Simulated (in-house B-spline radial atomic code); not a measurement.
# Lr²⁷⁺: excited configurations

Wanted: excitation energies of Lr²⁷⁺ as differences of total energies (ΔSCF).

Program: in-house B-spline radial atomic code version 1. Level of theory: Dirac-Hartree-Fock, average of configuration, Fermi nucleus, basis-set limit. These are calculated values, not measurements, unless marked.

### 1 What is computed

```
element       : lawrencium (Z = 103)
charge        : +27
electrons     : 76
configuration : [Xe] 4f14 5d8
Hamiltonian   : Dirac-Coulomb
nucleus       : Fermi, rms radius 5.947 fm
```

Outer shells as boxes (Hund's rule):

[Xe] 4f14 5d8
```
[Xe] core
4f [↑↓][↑↓][↑↓][↑↓][↑↓][↑↓][↑↓]
5d [↑↓][↑↓][↑↓][↑ ][↑ ]
```

The boxes draw the filling by Hund's rule, which heavy ions in jj coupling don't follow; these runs average over all states of the configuration.

Settings, as recorded:

```ini
Z = 103
electrons = 76.0
configuration = [Xe] 4f14 5d8
hamiltonian = dirac
method = hf
spin_polarised = False
nucleus = fermi
rms_radius = 5.946506266393366
mass_number = 266
atomic_mass = 266.119874
speed_of_light = 137.035999084
```

The reference is known from an earlier run: -37426.600432 hartree in all. Up to eight levels, counted from the top:

| orbital | occupation | energy (eV) | <r> (bohr) |
| --- | --- | --- | --- |
| 4d5/2 | 6 | -1856.61 | 0.3027 |
| 4f5/2 | 6 | -1421.28 | 0.2832 |
| 4f7/2 | 8 | -1398.57 | 0.2882 |
| 5s1/2 | 2 | -1214.54 | 0.5224 |
| 5p1/2 | 2 | -1119.06 | 0.5319 |
| 5p3/2 | 4 | -984.35 | 0.5947 |
| 5d3/2 | 3.2 | -839.23 | 0.6205 |
| 5d5/2 | 4.8 | -816.98 | 0.6385 |

### 2 [Xe] 4f14 5d7 7s1

The settings differ from step 1 so:

```diff
@@ -2,3 +2,3 @@
 electrons = 76.0
-configuration = [Xe] 4f14 5d8
+configuration = [Xe] 4f14 5d7 7s1
 hamiltonian = dirac
```

From the run's result record (rounded, not every field):

```text
{
  "status": "converged",
  "scf [iteration, energy, orbital gradient]": [
    [1, -37281.2522936, 5.21],
    [2, -37392.8736565, 1.95],
    [3, -37409.4732766, 0.626],
    [4, -37411.1186725, 0.198],
    [5, -37411.2687505, 0.0703],
    [6, -37411.2951685, 0.00298],
    [7, -37411.295186, 0.000238],
    [8, -37411.2951862, 9.22e-06],
    [9, -37411.2951862, 2.97e-07]
  ],
  "energy [hartree]": {"total": -37411.2951862, "kinetic": 49286.6425882, "nuclear": -97678.6654787, "coulomb": 11523.5668321, "exact_exchange": -542.83912772},
  "breit [hartree]": {"gaunt": 63.86527, "retardation": -6.611215, "frequency_dependence": -1.737747},
  "qed [hartree]": {"self_energy": 56.57693, "uehling": -17.0907, "wichmann_kroll": 1.019077},
  "recoil [hartree]": 0.04109201,
  "total_with_corrections [hartree]": -37315.2324847,
  "orbitals [hartree, bohr; first row names the columns]": [
    ["name", "occ", "eps", "<r>"],
    ["1s1/2", 2.0, -5694.1137, 0.011431],
    ["2s1/2", 2.0, -1142.6776, 0.047029],
    ["2p1/2", 2.0, -1106.6932, 0.03739],
    ["2p3/2", 4.0, -855.4897, 0.049203],
    ["3s1/2", 2.0, -322.50874, 0.1232],
    ["3p1/2", 2.0, -305.94208, 0.11494],
    ["3p3/2", 4.0, -245.80668, 0.1359],
    ["3d3/2", 4.0, -220.40836, 0.11656],
    ["3d5/2", 6.0, -209.21334, 0.12252],
    ["4s1/2", 2.0, -108.80151, 0.26453],
    ["4p1/2", 2.0, -100.99912, 0.26112],
    ["4p3/2", 4.0, -84.120642, 0.29891],
    ["4d3/2", 4.0, -71.937188, 0.29182],
    ["4d5/2", 6.0, -68.965012, 0.30252],
    ["5s1/2", 2.0, -45.238119, 0.52061],
    ["5p1/2", 2.0, -41.696242, 0.53002],
    ["5p3/2", 4.0, -36.697115, 0.59224],
    ["4f5/2", 6.0, -52.980871, 0.28286],
    ["4f7/2", 8.0, -52.14469, 0.28785],
    ["5d3/2", 2.8, -31.391625, 0.61692],
    ["5d5/2", 4.2, -30.563742, 0.63465],
    ["7s1/2", 1.0, -15.011158, 1.418]
  ],
  "sum_r [bohr^k]": {"-1": 948.7253, "1": 22.12012, "2": 11.52879},
  "energy_minus_base [hartree]": 15.3052459,
  "energy_minus_base_with_corrections [hartree]": 15.308527
}
```

Wall time 1.1 s (1 thread, shared host).

energy_minus_base is the energy less that of the reference run.

### 3 [Xe] 4f14 5d7 6s1

The settings differ from step 2 so:

```diff
@@ -2,3 +2,3 @@
 electrons = 76.0
-configuration = [Xe] 4f14 5d7 7s1
+configuration = [Xe] 4f14 5d7 6s1
 hamiltonian = dirac
```

Results of the run:

```text
{
  "status": "converged",
  "scf [iteration, energy, orbital gradient]": [
    [1, -37290.4760531, 5.2],
    [2, -37401.0671378, 1.95],
    [3, -37418.032688, 0.623],
    [4, -37419.6906912, 0.2],
    [5, -37419.8383268, 0.07],
    [6, -37419.8651133, 0.003],
    [7, -37419.8651315, 0.000231],
    [8, -37419.8651317, 7.32e-06],
    [9, -37419.8651317, 2.14e-07]
  ],
  "energy [hartree]": {"total": -37419.8651317, "kinetic": 49298.9049039, "nuclear": -97726.4470087, "coulomb": 11550.8346599, "exact_exchange": -543.157686847},
  "breit [hartree]": {"gaunt": 63.87776, "retardation": -6.612747, "frequency_dependence": -1.737331},
  "qed [hartree]": {"self_energy": 56.5909, "uehling": -17.09524, "wichmann_kroll": 1.019326},
  "recoil [hartree]": 0.04109031,
  "total_with_corrections [hartree]": -37323.7813783,
  "orbitals [hartree, bohr; first row names the columns]": [
    ["name", "occ", "eps", "<r>"],
    ["1s1/2", 2.0, -5693.6953, 0.011431],
    ["2s1/2", 2.0, -1142.2838, 0.047029],
    ["2p1/2", 2.0, -1106.2914, 0.03739],
    ["2p3/2", 4.0, -855.09282, 0.049203],
    ["3s1/2", 2.0, -322.13178, 0.1232],
    ["3p1/2", 2.0, -305.55922, 0.11494],
    ["3p3/2", 4.0, -245.42677, 0.1359],
    ["3d3/2", 4.0, -220.02513, 0.11656],
    ["3d5/2", 6.0, -208.83093, 0.12252],
    ["4s1/2", 2.0, -108.44523, 0.26454],
    ["4p1/2", 2.0, -100.63588, 0.26115],
    ["4p3/2", 4.0, -83.762664, 0.29897],
    ["4d3/2", 4.0, -71.576663, 0.29188],
    ["4d5/2", 6.0, -68.605925, 0.30259],
    ["5s1/2", 2.0, -44.932535, 0.52094],
    ["5p1/2", 2.0, -41.37806, 0.53056],
    ["5p3/2", 4.0, -36.394007, 0.59349],
    ["4f5/2", 6.0, -52.618808, 0.28296],
    ["4f7/2", 8.0, -51.78321, 0.28796],
    ["5d3/2", 2.8, -31.09097, 0.61842],
    ["5d5/2", 4.2, -30.268019, 0.63636],
    ["6s1/2", 1.0, -23.589459, 0.91071]
  ],
  "sum_r [bohr^k]": {"-1": 949.1893, "1": 21.63348, "2": 10.24817},
  "energy_minus_base [hartree]": 6.73530042,
  "energy_minus_base_with_corrections [hartree]": 6.75963329
}
```

Wall time 1.1 s (1 thread, shared host).

### 4 Run with [Xe] 4f13 5d8 6g1

The settings differ from step 3 so:

```diff
@@ -2,3 +2,3 @@
 electrons = 76.0
-configuration = [Xe] 4f14 5d7 6s1
+configuration = [Xe] 4f13 5d8 6g1
 hamiltonian = dirac
```

Results of the run:

```text
{
  "status": "converged",
  "scf [iteration, energy, orbital gradient]": [
    [1, -37253.7998159, 5.39],
    [2, -37369.5135983, 1.94],
    [3, -37385.5128372, 0.632],
    [4, -37387.1641831, 0.201],
    [5, -37387.3241974, 0.0712],
    [6, -37387.350139, 0.00274],
    [7, -37387.3501529, 0.000244],
    [8, -37387.350153, 9.91e-06],
    [9, -37387.350153, 3.22e-07]
  ],
  "energy [hartree]": {"total": -37387.350153, "kinetic": 49263.3763342, "nuclear": -97569.8790159, "coulomb": 11458.8554119, "exact_exchange": -539.702883223},
  "breit [hartree]": {"gaunt": 63.86468, "retardation": -6.613576, "frequency_dependence": -1.739281},
  "qed [hartree]": {"self_energy": 56.57209, "uehling": -17.08789, "wichmann_kroll": 1.018931},
  "recoil [hartree]": 0.04110561,
  "total_with_corrections [hartree]": -37291.2940973,
  "orbitals [hartree, bohr; first row names the columns]": [
    ["name", "occ", "eps", "<r>"],
    ["1s1/2", 2.0, -5695.1485, 0.011431],
    ["2s1/2", 2.0, -1143.7782, 0.047031],
    ["2p1/2", 2.0, -1107.7773, 0.037392],
    ["2p3/2", 4.0, -856.6018, 0.049207],
    ["3s1/2", 2.0, -323.70643, 0.12319],
    ["3p1/2", 2.0, -307.13681, 0.11493],
    ["3p3/2", 4.0, -246.98944, 0.13586],
    ["3d3/2", 4.0, -221.58935, 0.11652],
    ["3d5/2", 6.0, -210.39553, 0.12247],
    ["4s1/2", 2.0, -109.68206, 0.26396],
    ["4p1/2", 2.0, -101.88476, 0.26046],
    ["4p3/2", 4.0, -84.890334, 0.29795],
    ["4d3/2", 4.0, -72.712395, 0.2906],
    ["4d5/2", 6.0, -69.711893, 0.30119],
    ["5s1/2", 2.0, -45.583396, 0.51829],
    ["5p1/2", 2.0, -42.053735, 0.52726],
    ["5p3/2", 4.0, -36.986128, 0.58892],
    ["4f5/2", 5.5714, -53.862313, 0.28089],
    ["4f7/2", 7.4286, -53.014736, 0.28579],
    ["5d3/2", 3.2, -31.613243, 0.61274],
    ["5d5/2", 4.8, -30.769098, 0.63043],
    ["6g7/2", 0.44444, -12.213718, 1.3353],
    ["6g9/2", 0.55556, -12.198222, 1.3379]
  ],
  "sum_r [bohr^k]": {"-1": 947.6691, "1": 22.27761, "2": 11.58383},
  "energy_minus_base [hartree]": 39.2502791,
  "energy_minus_base_with_corrections [hartree]": 39.2469143
}
```

It took 1.5 s on 1 thread, shared host.

### 5 Configuration [Kr] 4d9 4f14 5s2 5p6 5d8 6d1

The settings differ from step 4 so:

```diff
@@ -2,3 +2,3 @@
 electrons = 76.0
-configuration = [Xe] 4f13 5d8 6g1
+configuration = [Kr] 4d9 4f14 5s2 5p6 5d8 6d1
 hamiltonian = dirac
```

Results of the run:

```text
{
  "status": "converged",
  "scf [iteration, energy, orbital gradient]": [
    [1, -37239.3979562, 5.2],
    [2, -37355.9527337, 2.21],
    [3, -37373.3456768, 0.65],
    [4, -37375.0950849, 0.199],
    [5, -37375.2583493, 0.0794],
    [6, -37375.2860155, 0.00343],
    [7, -37375.2860319, 0.00027],
    [8, -37375.2860321, 7.58e-06],
    [9, -37375.2860321, 1.87e-07]
  ],
  "energy [hartree]": {"total": -37375.2860321, "kinetic": 49248.1239263, "nuclear": -97554.0227619, "coulomb": 11469.3607573, "exact_exchange": -538.747953761},
  "breit [hartree]": {"gaunt": 63.79419, "retardation": -6.602465, "frequency_dependence": -1.738523},
  "qed [hartree]": {"self_energy": 56.56978, "uehling": -17.08845, "wichmann_kroll": 1.018964},
  "recoil [hartree]": 0.04110863,
  "total_with_corrections [hartree]": -37279.2914283,
  "orbitals [hartree, bohr; first row names the columns]": [
    ["name", "occ", "eps", "<r>"],
    ["1s1/2", 2.0, -5695.308, 0.011431],
    ["2s1/2", 2.0, -1143.8302, 0.047026],
    ["2p1/2", 2.0, -1107.8627, 0.037388],
    ["2p3/2", 4.0, -856.63694, 0.049199],
    ["3s1/2", 2.0, -323.48541, 0.12317],
    ["3p1/2", 2.0, -306.93748, 0.11491],
    ["3p3/2", 4.0, -246.76496, 0.13584],
    ["3d3/2", 4.0, -221.39402, 0.11662],
    ["3d5/2", 6.0, -210.18822, 0.12258],
    ["4s1/2", 2.0, -109.43654, 0.26405],
    ["4p1/2", 2.0, -101.61356, 0.26055],
    ["4p3/2", 4.0, -84.643919, 0.29812],
    ["4d3/2", 3.6, -72.586148, 0.2897],
    ["4d5/2", 5.4, -69.593715, 0.30018],
    ["4f5/2", 6.0, -53.606755, 0.28124],
    ["4f7/2", 8.0, -52.762796, 0.28614],
    ["5s1/2", 2.0, -45.462124, 0.5184],
    ["5p1/2", 2.0, -41.933774, 0.52735],
    ["5p3/2", 4.0, -36.866702, 0.58904],
    ["5d3/2", 3.2, -31.492347, 0.61395],
    ["5d5/2", 4.8, -30.648553, 0.63177],
    ["6d3/2", 0.4, -18.030997, 1.0922],
    ["6d5/2", 0.6, -17.696898, 1.1142]
  ],
  "sum_r [bohr^k]": {"-1": 947.5151, "1": 22.04236, "2": 10.90112},
  "energy_minus_base [hartree]": 51.3144,
  "energy_minus_base_with_corrections [hartree]": 51.2495833
}
```

It took 1.2 s on 1 thread, shared host.

### 6 [Kr] 4d9 4f14 5s2 5p6 5d8 8f1

The settings differ from step 5 so:

```diff
@@ -2,3 +2,3 @@
 electrons = 76.0
-configuration = [Kr] 4d9 4f14 5s2 5p6 5d8 6d1
+configuration = [Kr] 4d9 4f14 5s2 5p6 5d8 8f1
 hamiltonian = dirac
```

Results of the run:

```text
{
  "status": "converged",
  "scf [iteration, energy, orbital gradient]": [
    [1, -37228.4758252, 5.11],
    [2, -37346.1665151, 2.15],
    [3, -37363.1693128, 0.633],
    [4, -37364.9044178, 0.2],
    [5, -37365.0688208, 0.079],
    [6, -37365.0963824, 0.00317],
    [7, -37365.0963963, 0.000234],
    [8, -37365.0963964, 9.52e-06],
    [9, -37365.0963964, 3.13e-07]
  ],
  "energy [hartree]": {"total": -37365.0963964, "kinetic": 49237.7816558, "nuclear": -97494.4839189, "coulomb": 11430.1078819, "exact_exchange": -538.502015196},
  "breit [hartree]": {"gaunt": 63.78444, "retardation": -6.600764, "frequency_dependence": -1.738554},
  "qed [hartree]": {"self_energy": 56.57028, "uehling": -17.08869, "wichmann_kroll": 1.018978},
  "recoil [hartree]": 0.04109748,
  "total_with_corrections [hartree]": -37269.1096109,
  "orbitals [hartree, bohr; first row names the columns]": [
    ["name", "occ", "eps", "<r>"],
    ["1s1/2", 2.0, -5695.8892, 0.011431],
    ["2s1/2", 2.0, -1144.404, 0.047026],
    ["2p1/2", 2.0, -1108.4392, 0.037387],
    ["2p3/2", 4.0, -857.20929, 0.049198],
    ["3s1/2", 2.0, -324.03107, 0.12317],
    ["3p1/2", 2.0, -307.4856, 0.1149],
    ["3p3/2", 4.0, -247.30785, 0.13583],
    ["3d3/2", 4.0, -221.94159, 0.11661],
    ["3d5/2", 6.0, -210.73407, 0.12258],
    ["4s1/2", 2.0, -109.95728, 0.26402],
    ["4p1/2", 2.0, -102.13428, 0.26052],
    ["4p3/2", 4.0, -85.159975, 0.29807],
    ["4d3/2", 3.6, -73.101427, 0.28965],
    ["4d5/2", 5.4, -70.10748, 0.30012],
    ["4f5/2", 6.0, -54.125411, 0.28113],
    ["4f7/2", 8.0, -53.280791, 0.28603],
    ["5s1/2", 2.0, -45.938741, 0.51809],
    ["5p1/2", 2.0, -42.407533, 0.52701],
    ["5p3/2", 4.0, -37.330834, 0.58848],
    ["5d3/2", 3.2, -31.949644, 0.61315],
    ["5d5/2", 4.8, -31.10268, 0.63087],
    ["8f5/2", 0.42857, -7.6563499, 2.5441],
    ["8f7/2", 0.57143, -7.6243832, 2.5554]
  ],
  "sum_r [bohr^k]": {"-1": 946.9371, "1": 23.47454, "2": 16.83339},
  "energy_minus_base [hartree]": 61.5040357,
  "energy_minus_base_with_corrections [hartree]": 61.4314007
}
```

Run time: 1.4 s. Hardware: 1 thread, shared host.

### 7 All configurations in order

| net move | configuration | energy above the reference (eV) | with Breit, QED, recoil (eV) | largest <r> (bohr) |
| --- | --- | --- | --- | --- |
| 5d → 6s | [Xe] 4f14 5d7 6s1 | 183.28 | 183.94 | 0.911 |
| 5d → 7s | [Xe] 4f14 5d7 7s1 | 416.48 | 416.57 | 1.42 |
| 4f → 6g | [Xe] 4f13 5d8 6g1 | 1068.05 | 1067.96 | 1.34 |
| 4d → 6d | [Kr] 4d9 4f14 5s2 5p6 5d8 6d1 | 1396.34 | 1394.57 | 1.11 |
| 4d → 8f | [Kr] 4d9 4f14 5s2 5p6 5d8 8f1 | 1673.61 | 1671.63 | 2.56 |

Quantum defects of the promoted electron, δ = n − ζ/√(−2ε) with ζ = 28 and ε its orbital energy in hartree:

| promotion | δ |
| --- | --- |
| 5d → 6s | 1.924 |
| 5d → 7s | 1.890 |
| 4f → 6g | 0.333 |
| 4d → 6d | 1.311 |
| 4d → 8f | 0.836 |

At the bottom stands 5d → 6s (183.28 eV), at the top 4d → 8f (1673.61 eV). Koopmans' estimate of the ionisation threshold is 816.98 eV; 3 configurations exceed it by over 2 % and could autoionise. Two partly filled shells share a symmetry and can mix in the average, which may lower the energy, for: 4d → 6d; 4d → 8f. These are averages over configurations, without correlation, not spectroscopic levels.
